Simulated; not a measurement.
# C2H9NOSi: single points with varied inputs

Aim: run C2H9NOSi under a spread of inputs, and see what each costs and gives.

Program: an electronic-structure code, Gaussian basis. Level of theory: the settings change from run to run. These are calculated values, not measurements.

### 1 The geometry

The geometry comes from an earlier relaxation with PBE0-D4 in a triple-zeta def2 set; it is a stationary point, not always the lowest conformer.

SMILES `CN(C)[SiH2]O`, 14 atoms, charge 0, spin multiplicity 1.

Atoms are counted from 1 here; the program's logs count them from 0.

Bond lengths: C1–N2 1.443 Å, C1–H6 1.099 Å, C1–H7 1.098 Å, C1–H8 1.092 Å, N2–C3 1.441 Å, N2–Si4 1.707 Å, C3–H9 1.092 Å, C3–H10 1.100 Å, C3–H11 1.098 Å, Si4–O5 1.652 Å, Si4–H12 1.487 Å, Si4–H13 1.480 Å, O5–H14 0.958 Å. Angles: N2–C1–H6 112.2°, N2–C1–H7 110.8°, N2–C1–H8 110.5°, H6–C1–H7 107.6°, H6–C1–H8 107.7°, H7–C1–H8 107.8°, C1–N2–C3 113.8°, C1–N2–Si4 121.6°, C3–N2–Si4 123.5°, N2–C3–H9 110.5°, N2–C3–H10 112.3°, N2–C3–H11 110.8°, H9–C3–H10 108.0°, H9–C3–H11 107.7°, H10–C3–H11 107.3°, N2–Si4–O5 117.3°, N2–Si4–H12 105.3°, N2–Si4–H13 108.5° and more.

### 2 wPBEh/def2-mTZVP

Set apart from the defaults: atoms shaken by 0.15 Å.

Input file in.yaml:

```yaml
crystal:
  periodic: [false, false, false]
  atoms:
    - {symbol: C, position_ang: [-0.599459, 1.078704, 0.879618]}
    - {symbol: N, position_ang: [0.206259, 0.321952, 0.444411]}
    - {symbol: C, position_ang: [0.943346, -0.405656, 1.225098]}
    - {symbol: Si, position_ang: [0.213224, 0.151236, -1.500988]}
    - {symbol: O, position_ang: [-0.762783, -0.676307, -2.325914]}
    - {symbol: H, position_ang: [-1.750079, 0.874838, 1.377352]}
    - {symbol: H, position_ang: [-0.616644, 1.672303, 1.765482]}
    - {symbol: H, position_ang: [-1.079702, 1.964423, 0.123253]}
    - {symbol: H, position_ang: [1.589580, -1.325569, 0.499168]}
    - {symbol: H, position_ang: [-0.054746, -1.250191, 1.441690]}
    - {symbol: H, position_ang: [1.195732, -0.408880, 2.081806]}
    - {symbol: H, position_ang: [1.555043, -0.637699, -1.754879]}
    - {symbol: H, position_ang: [0.363215, 1.502490, -2.039490]}
    - {symbol: H, position_ang: [-0.780804, -1.903761, -2.297756]}
basis:
  gaussian: {orbitals: def2-mTZVP}
hamiltonian: {xc: {name: wPBEh}}
```

Started as:

```sh
> dft run in.yaml --threads 4 --pin off --events-out ev --progress --plain --max-ram 10444MiB
```

Standard output:

```text
Functional definition: wPBEh
  name "wPBEh"
  cite "Heyd, Scuseria & Ernzerhof, J. Chem. Phys. 118, 8207 (2003) doi:10.1063/1.1564060"
  cite "Krukau, Vydrov, Izmaylov & Scuseria, J. Chem. Phys. 125, 224106 (2006) doi:10.1063/1.2404663"
  cite "Heyd & Scuseria, J. Chem. Phys. 120, 7274 (2004) doi:10.1063/1.1668634"
  cite "Ernzerhof & Perdew, J. Chem. Phys. 109, 3313 (1998) doi:10.1063/1.476928"
  cite "Perdew, Burke & Ernzerhof, Phys. Rev. Lett. 77, 3865 (1996) doi:10.1103/PhysRevLett.77.3865"
  parent pbe
  parameter a = 0.25
  parameter omega = 0.11/bohr
  exchange = wpbe_x - a*pbe_x_sr(omega) + a*exact_x_sr(omega)
  correlation = pbe_c
1277 factors; their error is unknown
150 factors; integrals over basis functions are off by at most 4.6e-7 eV
mean field evaluation 1: about -13602.8281 eV, gradient 9.3e1 eV
mean field evaluation 2: about -13526.9824 eV, gradient 1.8e2 eV
mean field evaluation 4: about -13620.0872 eV, gradient 1.9e1 eV
mean field evaluation 8: about -13620.7279 eV, gradient 3.5e-1 eV
mean field evaluation 16: about -13620.7768 eV, gradient 1.4e-3 eV
mean field -13620.77683096 eV, -500.5543160436 hartree, gradient 4.4e-5 eV, S^2 0.000000; 0 other end points of the search recorded, 0 dependent functions left out
reference -13620.77687728 eV, -500.5543177459 hartree; 25, 25 occupied and 105, 105 virtual orbitals, 1277 factors
Total energy: -13620.77687728 eV, -500.5543177459 hartree
```

It took 1.7 s on 4 threads of AMD EPYC 7R13, shared host; peak memory 0.27 GiB.

### 3 MP2/pcseg-2

This run has relativity set to none.

Input file in.yaml:

```yaml
crystal:
  periodic: [false, false, false]
  atoms:
    - {symbol: C, position_ang: [-0.835858, 1.089100, 0.805263]}
    - {symbol: N, position_ang: [0.146785, 0.191166, 0.248902]}
    - {symbol: C, position_ang: [0.695754, -0.735395, 1.206342]}
    - {symbol: Si, position_ang: [0.376459, 0.049158, -1.437083]}
    - {symbol: O, position_ang: [-0.788933, -0.746829, -2.295495]}
    - {symbol: H, position_ang: [-1.716688, 0.555413, 1.189134]}
    - {symbol: H, position_ang: [-0.409938, 1.666409, 1.636064]}
    - {symbol: H, position_ang: [-1.179439, 1.797192, 0.047980]}
    - {symbol: H, position_ang: [1.458320, -1.361175, 0.738209]}
    - {symbol: H, position_ang: [-0.071841, -1.396584, 1.634521]}
    - {symbol: H, position_ang: [1.168531, -0.200725, 2.040474]}
    - {symbol: H, position_ang: [1.678911, -0.650911, -1.598573]}
    - {symbol: H, position_ang: [0.344153, 1.404080, -2.031853]}
    - {symbol: H, position_ang: [-0.879216, -1.690199, -2.155189]}
basis:
  gaussian: {orbitals: pcseg-2}
hamiltonian: {xc: {name: HF}, pseudopotentials: {relativity: none}}
correlation: {method: mp2}
output: {forces: true}
```

Same command.

Standard output, shortened:

```text
Functional definition: HF
  name "HF"
  cite "Fock, Z. Phys. 61, 126 (1930) doi:10.1007/BF01340294"
  parent pbe
[...]
1639 factors; integrals over basis functions are off by at most 1.1e-3 eV
[...]
mean field -13588.56317765 eV, -499.3704861197 hartree, gradient 1.3e-6 eV, S^2 0.000000; 0 other end points of the search recorded, 0 dependent functions left out
9 core orbitals not correlated: weight in the atoms' cores, before any rotation towards them, 1.000 or more for the frozen orbitals, at most 0.000 for the correlated occupied ones
reference -13588.56317765 eV, -499.3704861197 hartree; 16, 16 occupied and 255, 255 virtual orbitals, 1639 factors
second order -25.08774680 eV of doubles, -0.00000000 eV of singles
[...]
Total energy: -13613.65092445 eV, -500.2924438095 hartree
Atom 0 at    -0.835858     1.089100     0.805263 Å, force    -0.266156     0.210049     0.199172 eV/Å
[...]
Atom 4 at    -0.788933    -0.746829    -2.295495 Å, force    -0.118640    -0.134851    -0.080114 eV/Å
Atom 5 at    -1.716688     0.555413     1.189134 Å, force     0.161115     0.075725    -0.069872 eV/Å
Atom 6 at    -0.409938     1.666409     1.636064 Å, force    -0.057797    -0.109310    -0.145196 eV/Å
Atom 7 at    -1.179439     1.797192     0.047980 Å, force     0.060269    -0.114893     0.117700 eV/Å
Atom 8 at     1.458320    -1.361175     0.738209 Å, force    -0.126034     0.104638     0.072094 eV/Å
Atom 9 at    -0.071841    -1.396584     1.634521 Å, force     0.118742     0.126427    -0.085126 eV/Å
Atom 10 at     1.168531    -0.200725     2.040474 Å, force    -0.088371    -0.075762    -0.151761 eV/Å
Atom 11 at     1.678911    -0.650911    -1.598573 Å, force    -0.201940     0.103440     0.028286 eV/Å
Atom 12 at     0.344153     1.404080    -2.031853 Å, force     0.002350    -0.209109     0.097399 eV/Å
Atom 13 at    -0.879216    -1.690199    -2.155189 Å, force     0.011798     0.061086     0.004299 eV/Å
Dipole moment:     0.014849    -0.234716     0.348368 e Å
```

Run time: 13 s. Hardware: 4 threads of AMD EPYC 7R13, shared host; peak memory 0.85 GiB.

Largest force 0.397 eV/Å, dipole 2.02 D.

### 4 LC-wPBE/def2-mTZVPP

Set apart from the defaults: unrestricted orbitals, high accuracy.

Edit in.yaml of step 3 so:

```diff
@@ -18,5 +18,6 @@
 basis:
-  gaussian: {orbitals: pcseg-2}
-hamiltonian: {xc: {name: HF}, pseudopotentials: {relativity: none}}
-correlation: {method: mp2}
+  gaussian: {orbitals: def2-mTZVPP}
+magnetization: {spin_polarized: true, initial_magnetization: 0}
+hamiltonian: {xc: {name: LC-wPBE}}
+accuracy: high
 output: {forces: true}
```

Launched as before.

Standard output, shortened:

```text
Functional definition: LC-wPBE
  name "LC-wPBE"
  cite "Vydrov & Scuseria, J. Chem. Phys. 125, 234109 (2006) doi:10.1063/1.2409292"
  cite "Heyd & Scuseria, J. Chem. Phys. 120, 7274 (2004) doi:10.1063/1.1668634"
  cite "Ernzerhof & Perdew, J. Chem. Phys. 109, 3313 (1998) doi:10.1063/1.476928"
  cite "Perdew, Burke & Ernzerhof, Phys. Rev. Lett. 77, 3865 (1996) doi:10.1103/PhysRevLett.77.3865"
  parent pbe
[...]
3446 factors; integrals over basis functions are off by at most 3.4e-8 eV
761 factors; integrals over basis functions are off by at most 2.6e-9 eV
[...]
mean field -13633.44789049 eV, -501.0199688927 hartree, gradient 4.1e-8 eV, S^2 0.000000; 0 other end points of the search recorded, 0 dependent functions left out
[...]
reference -13633.44789049 eV, -501.0199688927 hartree; 25, 25 occupied and 133, 133 virtual orbitals, 3446 factors
[...]
Atom 4 at    -0.788933    -0.746829    -2.295495 Å, force    -0.113470    -0.103867    -0.069889 eV/Å
Atom 5 at    -1.716688     0.555413     1.189134 Å, force     0.047849     0.014603    -0.032223 eV/Å
Atom 6 at    -0.409938     1.666409     1.636064 Å, force    -0.009596    -0.019475    -0.048516 eV/Å
Atom 7 at    -1.179439     1.797192     0.047980 Å, force     0.006422    -0.006964     0.013650 eV/Å
Atom 8 at     1.458320    -1.361175     0.738209 Å, force    -0.007440     0.009999     0.014103 eV/Å
Atom 9 at    -0.071841    -1.396584     1.634521 Å, force     0.031277     0.034947    -0.039299 eV/Å
Atom 10 at     1.168531    -0.200725     2.040474 Å, force    -0.010530    -0.017771    -0.049860 eV/Å
Atom 11 at     1.678911    -0.650911    -1.598573 Å, force    -0.075967     0.027125    -0.016102 eV/Å
Atom 12 at     0.344153     1.404080    -2.031853 Å, force     0.014734    -0.062079     0.020398 eV/Å
Atom 13 at    -0.879216    -1.690199    -2.155189 Å, force    -0.045720    -0.060368    -0.025087 eV/Å
Dipole moment:     0.008883    -0.228279     0.354813 e Å
```

Run time: 12 s. Hardware: 4 threads of AMD EPYC 7R13, shared host; peak memory 0.97 GiB.

Largest force 0.329 eV/Å, dipole 2.03 D, ⟨S²⟩ 0.000.

### 5 B97/x2c-TZVPPall

Options: multiplicity 3, restricted open-shell orbitals, a point charge of 2.00 e beside it.

Edit in.yaml of step 4 so:

```diff
@@ -18,6 +18,5 @@
 basis:
-  gaussian: {orbitals: def2-mTZVPP}
-magnetization: {spin_polarized: true, initial_magnetization: 0}
-hamiltonian: {xc: {name: LC-wPBE}}
-accuracy: high
+  gaussian: {orbitals: x2c-TZVPPall, point_charges: [{charge: 2.00, position_ang: [6.503, 0.087, 0.278]}]}
+magnetization: {spin_polarized: false, initial_magnetization: 2}
+hamiltonian: {xc: {name: B97}}
 output: {forces: true}
```

Same command.

Standard output, shortened:

```text
Functional definition: B97
  name "B97"
  cite "Becke, J. Chem. Phys. 107, 8554 (1997) doi:10.1063/1.475007"
[...]
      + integral(e_c_pw_opposite_spin*poly(b97_u_opposite, cos0, cos1, cos2))
1499 factors; their error is unknown
[...]
mean field -13650.59166806 eV, -501.6499910980 hartree, gradient 1.2e-5 eV, S^2 2.000000; 9 other end points of the search recorded, 0 dependent functions left out
[...]
reference -13650.59171663 eV, -501.6499928828 hartree; 26, 24 occupied and 266, 268 virtual orbitals, 1499 factors
Total energy: -13650.59171663 eV, -501.6499928828 hartree
Relativity: scalar
Atom 0 at    -0.835858     1.089100     0.805263 Å, force    -0.148427     0.982372    -0.284984 eV/Å
Atom 1 at     0.146785     0.191166     0.248902 Å, force    -0.955512     0.398113     4.225721 eV/Å
[...]
Atom 4 at    -0.788933    -0.746829    -2.295495 Å, force    -0.290544     0.932463    -0.135606 eV/Å
Atom 5 at    -1.716688     0.555413     1.189134 Å, force     0.105127    -0.353398     0.055086 eV/Å
Atom 6 at    -0.409938     1.666409     1.636064 Å, force     0.047518    -0.229010     0.084327 eV/Å
Atom 7 at    -1.179439     1.797192     0.047980 Å, force     0.014065    -0.131434    -0.206258 eV/Å
Atom 8 at     1.458320    -1.361175     0.738209 Å, force    -0.146610    -0.311617    -0.422205 eV/Å
Atom 9 at    -0.071841    -1.396584     1.634521 Å, force    -0.244496     0.101263    -0.144612 eV/Å
Atom 10 at     1.168531    -0.200725     2.040474 Å, force    -0.252159     0.409677     0.186772 eV/Å
Atom 11 at     1.678911    -0.650911    -1.598573 Å, force     0.189713     0.117903     0.382153 eV/Å
Atom 12 at     0.344153     1.404080    -2.031853 Å, force    -0.321833     0.124469     0.487672 eV/Å
Atom 13 at    -0.879216    -1.690199    -2.155189 Å, force     0.105080    -0.636881     0.240419 eV/Å
Dipole moment:    -0.615932     0.288544     0.922924 e Å
```

Wall time 38 s (4 threads of AMD EPYC 7R13, shared host); peak memory 1.4 GiB.

Largest force 4.731 eV/Å, dipole 5.51 D.

[end of part 1 of 2]
